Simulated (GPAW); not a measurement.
Write an ASE script for GPAW 26.7.0 that does the following.

* Task: relaxation of cell and atoms
* Functional: PBEsol
* Potentials or basis: PAW data sets generated in the run's folder for this functional
* Cutoff: 600 eV
* Basis: pw
* k mesh: 6 × 6 × 3
* Occupations: fermi-dirac, width 0.05 eV
* Spin: no spin polarisation
* Target pressure: 30 GPa
* Maxiter: 150
* Optimizer: BFGS
* Fmax: 0.02 eV/Å
* Max steps: 60
* Target pressure: 30 GPa
* Convergence: density=1e-05 forces=0.0001

The system is NbTe2.

```
Te Nb
1.0
     3.72046    0.00000    0.00000
    -1.86023    3.22202    0.00000
     0.00000    0.00000    7.14827
Te Nb
2 1
Direct
  0.33333 0.66667 0.25437
  0.66667 0.33333 0.74563
  0.00000 0.00000 0.00000
```

Measurements of this composition are mostly on another form, of space group No. 12.

The input as run:

run.py

```python
from ase import Atoms
from ase.filters import FrechetCellFilter
from ase.io import write
from ase.optimize import BFGS
from ase.units import GPa
from gpaw import GPAW, PW, setup_paths

setup_paths.insert(0, '.')

atoms = Atoms(['Te', 'Te', 'Nb'],
              cell=[[3.7204640793, 0.0, 0.0],
                    [-1.8602320396, 3.2220164065, 0.0],
                    [0.0, 0.0, 7.1482664684]],
              scaled_positions=[[0.3333333333, 0.6666666667, 0.25436777],
                                [0.6666666667, 0.3333333333, 0.74563223],
                                [0.0, 0.0, 0.0]],
              pbc=True)

calc = GPAW(mode=PW(600),
            xc='PBEsol',
            kpts={'size': (6, 6, 3), 'gamma': True},
            occupations={'name': 'fermi-dirac', 'width': 0.05},
            nbands=25,
            convergence={'density': 1e-05, 'forces': 0.0001},
            maxiter=150,
            txt='gpaw.txt')
atoms.calc = calc
opt = BFGS(FrechetCellFilter(atoms, scalar_pressure=30 * GPa), trajectory='relax.traj', logfile='-')
done = opt.run(fmax=0.02, steps=60)
calc.write('gs.gpw')
write('result.traj', atoms)
print('Converged:', done)
print('Cell:', atoms.cell.cellpar().round(4))
print('Volume:', round(atoms.get_volume(), 4))
print(atoms.get_scaled_positions().round(5))
```

Potentials or basis: PAW data sets generated in the run's folder for this functional, pw.

The run is started by

```bash
$ gpaw-setup -f PBEsol Nb Te
$ OMP_NUM_THREADS=1 python run.py
```

Results of the run:

- Relaxed volume: 19.18 Å³/atom
- Relaxed cell: a = 3.329 Å, b = 3.329 Å, c = 5.995 Å, α = 90.00°, β = 90.00°, γ = 120.00°
- Space group after relaxing (to 0.05 Å): P-3m1 (No. 164)
- Energy change on relaxing (the enthalpy is what falls): +366.0 meV/atom
- Ionic steps: 11
- Pressure after relaxing: 30.0 GPa
- Largest force after relaxing: 0.016 eV/Å
- Band gap on the k mesh: none (metal or under the smearing width)

Caveat: the real-space grid changes only in steps as the cell moves; the volume moved by over 15 % at a fixed basis, so the end points are rough; this functional lacks dispersion, which binds the layers, so the pressure and a relaxed spacing across them are unreliable.

Wall time 2.2 min on 1 thread of AMD EPYC 7R13 Processor (Zen 3) (shared host), peak memory 0.29 GiB.
